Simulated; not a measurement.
# ZnNi (Pm-3m): notebook

One crystal, ZnNi, is run at these levels: PBE; tasks: single point.

Program: an electronic-structure code. These are calculated values, not measurements. Logs are shortened: lines on timing, memory, paths and dates and some standing lists are left out, and cuts for length are marked.

## 1. The structure

The structure is cubic, space group Pm-3m (No. 221). The conventional cell has a = 2.908 Å, b = 2.908 Å, c = 2.908 Å, α = 90.00°, β = 90.00°, γ = 90.00°. Zn (site symmetry m-3m) has 8 Ni at 2.52 Å as nearest neighbours. Ni (site symmetry m-3m) has 8 Zn at 2.52 Å as nearest neighbours.

## 2. Single point, PBE

File input.yaml:

```yaml
crystal:
  lattice:
    - [2.9083, 0.0, 0.0]
    - [0.0, 2.9083, 0.0]
    - [0.0, 0.0, 2.9083]
  atoms:
    - { symbol: Zn, position: [0.5, 0.5, 0.5] }
    - { symbol: Ni, position: [0.0, 0.0, 0.0] }
hamiltonian:
  xc: pbe
  pseudopotentials: { kind: paw }
kpoints:
  mp_grid: { grid: [9, 9, 9] }
scf:
  occupations: { method: fermi_dirac, width: 0.05 }
output:
  forces: true
  stress: true
  eigenvalues: true
```

Potentials or basis: built-in PAW.

Run with:

```console
dft run input.yaml --threads 2 --pin off --max-ram 5632MiB --backend cpu --events-out ev --progress --plain --runs-dir out
```

Log:

```text
Warning: RAYON_NUM_THREADS=2 ignored (pool sized by the plan → 2); use --threads N
Engine: dft, aarch64-unknown-linux-gnu
Pseudopotentials: kind: paw
Pseudopotential: Zn, paw, valence charge 12, recommended cutoff 420 eV (normal), Zn.paw
Pseudopotential: Ni, paw, valence charge 18, recommended cutoff 420 eV (normal), Ni.paw
Functional definition: PBE
  parameter kappa = 0.804
  parameter beta = 0.06672455060314922
  exchange = pbe_x(kappa = kappa, mu = beta*pi^2/3)
  correlation = pbe_c(beta = beta)
Crystal: 2 atoms, lattice volume = 24.599 Å³
Basis set: ecut = 420 eV, 461 PW (Γ), exchange–correlation on 40×40×40 points (8 copies of the dense FFT grid, shifted against one another)
Bands: 19, of which v1, the nominal top of the filled ones, is band 15 counted from 1 (14 counted from 0)
Symmetry: 48 space group operations
Space group: Pm-3m (ITA 221), of the structure as read, at distance tolerance 2.9e-5 Å
k-points: 35 of 729
Non-local potential: Zn, projectors of the file, l = 0: 2, l = 1: 2, l = 2: 3, l = 3: 1
Non-local potential: Ni, projectors of the file, l = 0: 3, l = 1: 2, l = 2: 3, l = 3: 1
PAW form: soft (Blöchl's): semilocal exchange-correlation on the pseudo side does not see the compensation charge
PAW one-centre angular grid: Zn, 590 points (default); XC on 64 Gauss nodes
PAW one-centre angular grid: Ni, 590 points (default); XC on 64 Gauss nodes
Initial density: superposition of atomic densities (neutral atoms: chi_scale 0, normalization atom), corrected by the library's trained network
Initial wavefunctions: pseudopotential atomic-orbital guess
Functional: x = pbe(κ = 0.804, μ = 0.2195149727645171), c = pbe(β = 0.06672455060314922)
SCF iter   1: F=—  HF=-9159.221348 eV  |F-HF|=—  |Δ(HF+E_count)|=         —  Δρ=5.34e-3  dr2=4.45e-3  ethr=1.77e-3  ⟨swp⟩=5.0  Hψ=2895  notcnv=0
preconditioner: auto → none  [metal: Δε(μ)=0.104 eV  Ē_g=11.162 eV  σ=0.050 eV  W_gap=0.39  n_scr=6 (ndim 8)  ℏωp=35.1 eV  f_vac=0.000  D(μ)=1.67/eV (n_scr^D=18)  sad-step TF]
SCF iter   2: F=—  HF=-9159.221715 eV  |F-HF|=—  |Δ(HF+E_count)|=   3.67e-4  Δρ=3.66e-3  dr2=2.52e-3  ethr=1.48e-5  ⟨swp⟩=2.1  Hψ=1210  notcnv=0
SCF iter   3: F=—  HF=-9159.221457 eV  |F-HF|=—  |Δ(HF+E_count)|=   2.58e-4  Δρ=7.16e-4  dr2=6.60e-5  ethr=8.40e-6  ⟨swp⟩=1.3  Hψ=675  notcnv=0
SCF iter   4: F=—  HF=-9159.221430 eV  |F-HF|=—  |Δ(HF+E_count)|=   2.71e-5  Δρ=2.52e-4  dr2=9.92e-6  ethr=2.20e-7  ⟨swp⟩=2.1  Hψ=1030  notcnv=0
SCF iter   5: F=—  HF=-9159.221426 eV  |F-HF|=—  |Δ(HF+E_count)|=   3.63e-6  Δρ=4.14e-5  dr2=1.92e-7  ethr=3.31e-8  ⟨swp⟩=2.0  Hψ=882  notcnv=0
SCF iter   6: F=-9159.221426 eV  HF=-9159.221426 eV  |F-HF|=1.22e-9  |Δ(HF+E_count)|=   1.80e-7  Δρ=5.46e-6  dr2=3.07e-9  ethr=3.33e-10  ⟨swp⟩=5.5  Hψ=2986  notcnv=0
SCF 1 converged in 6 iterations: F = -9159.221426 eV  dr2 = 3.07e-9
SCF converged after 6 iterations
Free energy (F): -9159.221426 eV
Harris-Foulkes:  -9159.221426 eV  (|F-HF|=1.22e-9)
Internal energy: -9159.208697 eV  (E = F + TS)
E sigma→0 (E₀):  -9159.215062 eV
Entropy (-TS):   -0.012729 eV (-6.365 meV/atom)
Fermi energy:    14.701239 eV
--- Per-component energies (eV) ---
  E_band       = -243.076588
  E_kinetic    = 415.766426
  E_local      = -5176.387127  (includes V_loc(G=0)·N_el)
  E_nonlocal   = 1250.871931
  E_hartree    = 2177.135331
  E_xc         = -222.672605
  E_vxc        = -162.198830  (∫ρ·V_xc dr)
  E_paw        = -3459.026252  (= ΣΔE_a)
  E_vpaw       = -925.400899  (= ΣTr[D̂ρ^β])
  E_aug_tail   = 0.000082  (compensation charges beyond the density's cutoff)
  E_ewald      = -4144.896483
  E_smearing   = -0.012729  (= −TS)
  E_closure    = -0.000000  (closes the sum)
  Σ components = -9159.221426   (vs F -9159.221426, Δ=0.00e0)
--- Forces (eV/Å), atoms counted from 1 ---
  atom   1  Zn     0.00000000     0.00000000     0.00000000
  atom   2  Ni    -0.00000000     0.00000000    -0.00000000
  max |Σ_I F_I| component: 5.98e-30 eV/Å
--- Stress (GPa, compression-positive) ---
       -2.391937      -0.000000       0.000000
       -0.000000      -2.391937       0.000000
        0.000000       0.000000      -2.391937
  P = ⅓ Tr σ = -2.3919 GPa (-23.919 kbar)
--- Band table (eV; the first three rows and the last of 35) ---
  k-point 0: bands = ["-88.1738", "-48.5792", "-48.5792", "-48.5792", "4.7439", "7.2179", "7.2179", "7.9710", "7.9710", "7.9710", "12.5936", "12.5936", "13.8020", "13.8020", "13.8020", "21.7814", "21.7814", "21.7814", "27.1207"]
  k-point 1: bands = ["-88.1736", "-48.5816", "-48.5791", "-48.5791", "4.9736", "7.2443", "7.2693", "7.9496", "7.9496", "7.9805", "12.5821", "12.6034", "13.6992", "13.6992", "13.7932", "20.0668", "22.1566", "22.1566", "27.2163"]
  k-point 2: bands = ["-88.1733", "-48.5875", "-48.5786", "-48.5786", "5.6377", "7.3125", "7.4201", "7.8960", "7.8960", "8.0046", "12.5414", "12.5521", "13.4609", "13.4609", "13.7710", "17.3907", "23.2079", "23.2079", "27.5113"]
  k-point 34: bands = ["-88.1703", "-48.5951", "-48.5951", "-48.5951", "7.3455", "7.3732", "7.3732", "8.2445", "8.2445", "11.4453", "11.6753", "11.6753", "14.0628", "14.0628", "17.7278", "19.3317", "19.3317", "19.4674", "21.4819"]
```

It took 0.62 s on 2 threads of Arm Neoverse V2, shared host; peak memory 0.27 GiB.

What came out:

```yaml
Free_energy: -9159.2214 eV
Pressure: -2.4 GPa
Band_gap_on_the_k_mesh: none (metal or under the smearing width)
```

## 3. Single point, PBE, collinear spin, ferromagnetic start

Changes to input.yaml since step 2:

```diff
@@ -7,3 +7,3 @@
     - { symbol: Zn, position: [0.5, 0.5, 0.5] }
-    - { symbol: Ni, position: [0.0, 0.0, 0.0] }
+    - { symbol: Ni, position: [0.0, 0.0, 0.0], spin: 1.0 }
 hamiltonian:
@@ -11,2 +11,4 @@
   pseudopotentials: { kind: paw }
+magnetization:
+  spin_polarized: true
 kpoints:
@@ -19 +21,5 @@
   eigenvalues: true
+  write_density: true
+  write_potential: true
+  elf: true
+  volumetric_format: npy
```

Potentials or basis: built-in PAW.

Run with:

```console
dft run input.yaml --threads 2 --pin off --max-ram 5632MiB --backend cpu --events-out ev --progress --plain --runs-dir out
```

Log:

```text
Warning: RAYON_NUM_THREADS=2 ignored (pool sized by the plan → 2); use --threads N
[... 9 set-up lines as earlier in the session ...]
Crystal: 2 atoms, lattice volume = 24.599 Å³
Basis set: ecut = 420 eV, 461 PW (Γ), exchange–correlation on 40×40×40 points (8 copies of the dense FFT grid, shifted against one another)
Bands: 20, of which v1, the nominal top of the filled ones, is band 15 counted from 1 (14 counted from 0)
[... 2 set-up lines as earlier in the session ...]
Magnetic group: BNS 221.92 (UNI 1594), of the structure as read, at distance tolerance 2.9e-5 Å
k-points: 35 of 729
[... 5 set-up lines as earlier in the session ...]
Initial density: superposition of atomic densities (chi_scale 0.1, normalization cell)
Starting moments: Σ|m| = 1 μB on 1 of 2 sites
[... 2 set-up lines as earlier in the session ...]
SCF iter   1: F=—  HF=-9157.818789 eV  |F-HF|=—  |Δ(HF+E_count)|=         —  Δρ=8.31e-2 (↑5.98e-2 ↓8.31e-2)  dr2=1.50e0  dr2_m=8.34e-1  M=0.300 μB ∫|m|=0.351 μB  β_m=0.30  ethr=3.10e-3  ⟨swp⟩=5.4  Hψ=5927  notcnv=0
Mixer restart at iter 1: flushing history
preconditioner: auto → none  [metal: Δε(μ)=0.058 eV  Ē_g=11.443 eV  σ=0.050 eV  W_gap=0.27  n_scr=6 (ndim 8)  ℏωp=35.1 eV  f_vac=0.000  D(μ)=0.95/eV (n_scr^D=6)  sad-step TF]
SCF iter   2: F=—  HF=-9158.337146 eV  |F-HF|=—  |Δ(HF+E_count)|=   5.18e-1  Δρ=6.64e-2 (↑3.70e-2 ↓6.64e-2)  dr2=6.63e-1  dr2_m=5.35e-1  M=0.248 μB ∫|m|=0.289 μB  β_m=0.57  ethr=3.10e-3  ⟨swp⟩=2.1  Hψ=2864  notcnv=0  defer=36
SCF iter   3: F=—  HF=-9159.414557 eV  |F-HF|=—  |Δ(HF+E_count)|=    1.08e0  Δρ=4.46e-2 (↑4.46e-2 ↓2.18e-2)  dr2=5.64e-1  dr2_m=4.76e-2  M=0.185 μB ∫|m|=0.211 μB  β_m=0.50  ethr=2.21e-3  ⟨swp⟩=3.0  Hψ=3175  notcnv=0  defer=36
SCF iter   4: F=—  HF=-9159.297032 eV  |F-HF|=—  |Δ(HF+E_count)|=   1.18e-1  Δρ=4.17e-2 (↑2.14e-2 ↓4.17e-2)  dr2=7.24e-1  dr2_m=2.45e-2  M=0.123 μB ∫|m|=0.138 μB  β_m=0.38  ethr=1.88e-3  ⟨swp⟩=3.1  Hψ=3297  notcnv=0  defer=36
SCF iter   5: F=—  HF=-9159.212391 eV  |F-HF|=—  |Δ(HF+E_count)|=   8.46e-2  Δρ=4.04e-3 (↑2.41e-3 ↓4.04e-3)  dr2=5.49e-3  dr2_m=5.67e-4  M=0.122 μB ∫|m|=0.135 μB  β_m=0.58  ethr=1.88e-3  ⟨swp⟩=2.7  Hψ=2165  notcnv=0  defer=36
SCF iter   6: F=—  HF=-9159.221146 eV  |F-HF|=—  |Δ(HF+E_count)|=   8.75e-3  Δρ=3.86e-3 (↑3.86e-3 ↓2.07e-3)  dr2=2.49e-3  dr2_m=1.19e-3  M=0.117 μB ∫|m|=0.127 μB  β_m=0.79  ethr=1.83e-5  ⟨swp⟩=2.0  Hψ=3009  notcnv=0  defer=38
SCF iter   7: F=—  HF=-9159.221717 eV  |F-HF|=—  |Δ(HF+E_count)|=   5.70e-4  Δρ=2.06e-3 (↑2.06e-3 ↓9.52e-4)  dr2=1.07e-3  dr2_m=1.31e-4  M=0.102 μB ∫|m|=0.110 μB  β_m=0.75  ethr=8.31e-6  ⟨swp⟩=2.1  Hψ=2280  notcnv=0  defer=36
SCF iter   8: F=—  HF=-9159.221365 eV  |F-HF|=—  |Δ(HF+E_count)|=   3.52e-4  Δρ=1.18e-3 (↑1.18e-3 ↓4.24e-4)  dr2=3.51e-4  dr2_m=5.03e-5  M=0.095 μB ∫|m|=0.102 μB  β_m=0.88  ethr=3.56e-6  ⟨swp⟩=1.9  Hψ=2056  notcnv=0  defer=38
SCF iter   9: F=—  HF=-9159.221454 eV  |F-HF|=—  |Δ(HF+E_count)|=   8.88e-5  Δρ=4.57e-4 (↑4.57e-4 ↓2.77e-4)  dr2=8.88e-5  dr2_m=2.30e-6  M=0.078 μB ∫|m|=0.083 μB  β_m=0.91  ethr=1.17e-6  ⟨swp⟩=1.5  Hψ=1584  notcnv=0  defer=38
SCF iter  10: F=—  HF=-9159.221455 eV  |F-HF|=—  |Δ(HF+E_count)|=   4.88e-7  Δρ=1.03e-4 (↑1.03e-4 ↓6.31e-5)  dr2=3.49e-7  dr2_m=1.53e-6  M=0.073 μB ∫|m|=0.078 μB  β_m=0.96  ethr=2.96e-7  ⟨swp⟩=1.9  Hψ=1623  notcnv=0  defer=38
SCF iter  11: F=—  HF=-9159.221455 eV  |F-HF|=—  |Δ(HF+E_count)|=   3.42e-7  Δρ=5.73e-5 (↑3.12e-5 ↓5.73e-5)  dr2=1.32e-7  dr2_m=4.34e-7  M=0.071 μB ∫|m|=0.076 μB  β_m=0.98  ethr=1.16e-9  ⟨swp⟩=2.0  Hψ=2428  notcnv=0  defer=38
SCF iter  12: F=—  HF=-9159.221455 eV  |F-HF|=—  |Δ(HF+E_count)|=   8.16e-8  Δρ=4.54e-6 (↑2.91e-6 ↓4.54e-6)  dr2=1.05e-9  dr2_m=2.93e-9  M=0.069 μB ∫|m|=0.074 μB  β_m=0.99  ethr=4.41e-10  ⟨swp⟩=2.0  Hψ=2456  notcnv=0  defer=38
SCF iter  13: F=—  HF=-9159.221455 eV  |F-HF|=—  |Δ(HF+E_count)|=  3.15e-10  Δρ=2.62e-6 (↑1.71e-6 ↓2.62e-6)  dr2=2.26e-10  dr2_m=1.03e-9  M=0.069 μB ∫|m|=0.073 μB  β_m=0.85  ethr=3.50e-12  ⟨swp⟩=2.5  Hψ=2533  notcnv=0  defer=38
SCF iter  14: F=—  HF=-9159.221455 eV  |F-HF|=—  |Δ(HF+E_count)|=  1.91e-10  Δρ=9.36e-7 (↑4.20e-7 ↓9.36e-7)  dr2=6.12e-11  dr2_m=1.01e-10  M=0.069 μB ∫|m|=0.073 μB  β_m=0.93  ethr=1.00e-12  ⟨swp⟩=2.0  Hψ=2438  notcnv=0  defer=38
SCF iter  15: F=-9159.221455 eV  HF=-9159.221455 eV  |F-HF|=1.82e-12  |Δ(HF+E_count)|=  3.09e-11  Δρ=1.24e-7 (↑2.37e-8 ↓1.24e-7)  dr2=2.64e-12  dr2_m=1.01e-12  M=0.069 μB ∫|m|=0.073 μB  ethr=1.00e-12  ⟨swp⟩=7.4  Hψ=7228  notcnv=0
SCF 1 converged in 15 iterations: F = -9159.221455 eV  dr2 = 2.64e-12
the search or the solves at the SCF's close seem to have found levels that the self-consistency loop had missed (the run counts 2). By its estimate they hold under 1e-12 electrons; where the run keeps them, the occupations were computed again with them
SCF converged after 15 iterations
Magnetization: 0.0689 μB (15.0344 up, 14.9656 down)
Absolute magnetization: 0.0734 μB (∫|ρ↑−ρ↓|, with the PAW one-centre terms)
Spin contamination: 0.0004 ħ² per cell (⟨S²⟩ above its minimum at these occupations)
Per-site moments (μB) at R_I (Å): [(-0.00021216592269425767, 1.0389479437533418), (0.0694079256239607, 1.0389479437533418)]
Free energy (F): -9159.221455 eV
Harris-Foulkes:  -9159.221455 eV  (|F-HF|=1.82e-12)
Internal energy: -9159.209491 eV  (E = F + TS)
E sigma→0 (E₀):  -9159.215473 eV
Entropy (-TS):   -0.011964 eV (-5.982 meV/atom)
Fermi energy:    14.701309 eV
--- Per-component energies (eV) ---
  E_band       = -243.101249
  E_kinetic    = 415.758348
  E_local      = -5176.346007  (includes V_loc(G=0)·N_el)
  E_nonlocal   = 1250.862708
  E_hartree    = 2177.101954
  E_xc         = -222.672798
  E_vxc        = -162.199097  (∫ρ·V_xc dr)
  E_paw        = -3459.017295  (= ΣΔE_a)
  E_vpaw       = -925.381292  (= ΣTr[D̂ρ^β])
  E_aug_tail   = 0.000082  (compensation charges beyond the density's cutoff)
  E_ewald      = -4144.896483
  E_smearing   = -0.011964  (= −TS)
  E_closure    = -0.000000  (closes the sum)
  Σ components = -9159.221455   (vs F -9159.221455, Δ=0.00e0)
--- Forces (eV/Å), atoms counted from 1 ---
  atom   1  Zn     0.00000000     0.00000000    -0.00000000
  atom   2  Ni    -0.00000000    -0.00000000     0.00000000
  max |Σ_I F_I| component: 3.32e-29 eV/Å
--- Stress (GPa, compression-positive) ---
       -2.388046      -0.000000       0.000000
       -0.000000      -2.388046       0.000000
        0.000000       0.000000      -2.388046
  P = ⅓ Tr σ = -2.3880 GPa (-23.880 kbar)
--- Band table (eV; the first three rows and the last of 70) ---
  k-point 0 ↑: bands = ["-88.2164", "-48.6208", "-48.6208", "-48.6208", "4.7421", "7.2174", "7.2174", "7.9716", "7.9716", "7.9716", "12.5456", "12.5456", "13.7794", "13.7794", "13.7794", "21.7784", "21.7784", "21.7784", "27.1092", "27.1092"]
  k-point 1 ↑: bands = ["-88.2163", "-48.6232", "-48.6207", "-48.6207", "4.9718", "7.2440", "7.2690", "7.9503", "7.9503", "7.9811", "12.5339", "12.5563", "13.6769", "13.6769", "13.7706", "20.0601", "22.1533", "22.1533", "27.2054", "27.9416"]
  k-point 2 ↑: bands = ["-88.2159", "-48.6291", "-48.6202", "-48.6202", "5.6360", "7.3125", "7.4198", "7.8967", "7.8967", "8.0054", "12.4994", "12.5032", "13.4392", "13.4392", "13.7483", "17.3762", "23.2041", "23.2041", "27.5021", "28.4111"]
  k-point 34 ↓: bands = ["-88.1313", "-48.5571", "-48.5571", "-48.5571", "7.3458", "7.3735", "7.3735", "8.2446", "8.2446", "11.4574", "11.6886", "11.6886", "14.1192", "14.1192", "17.7342", "19.3368", "19.3368", "19.4693", "21.4872", "21.4872"]
```

rho_z.tsv:

```text
# z_ang	rho[e/angstrom^3]	rho_spin[e/angstrom^3]
# format = dft-planar-average/11
# lattice	2.908300000	0.000000000	0.000000000
# lattice	0.000000000	2.908300000	0.000000000
# lattice	0.000000000	0.000000000	2.908300000
# sites	2
# site	30	1.454150000	1.454150000	1.454150000
# site	28	0.000000000	0.000000000	0.000000000
0.000000	2.951547e0	1.432384e-2
0.145415	2.526867e0	1.055988e-2
0.290830	1.648455e0	5.032113e-3
0.436245	9.266371e-1	2.555985e-3
0.581660	5.466744e-1	1.535590e-3
0.727075	4.114198e-1	8.899815e-4
[... 12 lines left out ...]
2.617470	1.648455e0	5.032113e-3
2.762885	2.526867e0	1.055988e-2
```

v_z.tsv:

```text
# z_ang	v_es[eV]	v_tot_up[eV]	v_tot_dn[eV]
# format = dft-planar-average/11
# xc	pbe
# density_cutoff_ev	1680
# datasets	Zn=:simpson_from_first_knot:soft	Ni=:simpson_from_first_knot:soft
# lattice	2.908300000	0.000000000	0.000000000
# lattice	0.000000000	2.908300000	0.000000000
# lattice	0.000000000	0.000000000	2.908300000
# sites	2
# site	30	1.454150000	1.454150000	1.454150000
# site	28	0.000000000	0.000000000	0.000000000
0.000000	2.266276e0	-1.036831e1	-1.035381e1
0.145415	2.792585e0	-9.745019e0	-9.734823e0
0.290830	4.251859e0	-8.002754e0	-8.000256e0
0.436245	6.344273e0	-5.541426e0	-5.541476e0
0.581660	8.172282e0	-3.344380e0	-3.340135e0
0.727075	8.968796e0	-2.335987e0	-2.326792e0
[... 12 lines left out ...]
2.617470	4.251859e0	-8.002754e0	-8.000256e0
2.762885	2.792585e0	-9.745019e0	-9.734823e0
```

It took 2.3 s on 2 threads of Arm Neoverse V2, shared host; peak memory 0.29 GiB.

What came out:

| Item | Value |
| --- | --- |
| Free energy | -9159.2215 eV |
| Pressure | -2.4 GPa |
| Band gap on the k mesh | none (metal or under the smearing width) |
| Net moment | 0.07 μB per cell |
| Absolute moment | 0.07 μB per cell |
| Site moments | Zn -0.00; Ni +0.07 μB |

Levels at points of the mesh, in eV from the Fermi level:
Spin up:
```csv
k point,band 12,band 13,band 14,band 15,band 16,band 17,band 18,band 19
"(0.00, 0.00, 0.00)",-2.16,-0.92,-0.92,-0.92,7.08,7.08,7.08,12.41
```
Spin down:
```tsv
k point	band 11	band 12	band 13	band 14	band 15	band 16	band 17	band 18	band 19	band 20
(0.00, 0.00, 0.00)	-2.06	-2.06	-0.88	-0.88	-0.88	7.08	7.08	7.08	12.43	12.43
```

Caveat: the starting moments weren't kept.

(Continued in part 2 of 2.)
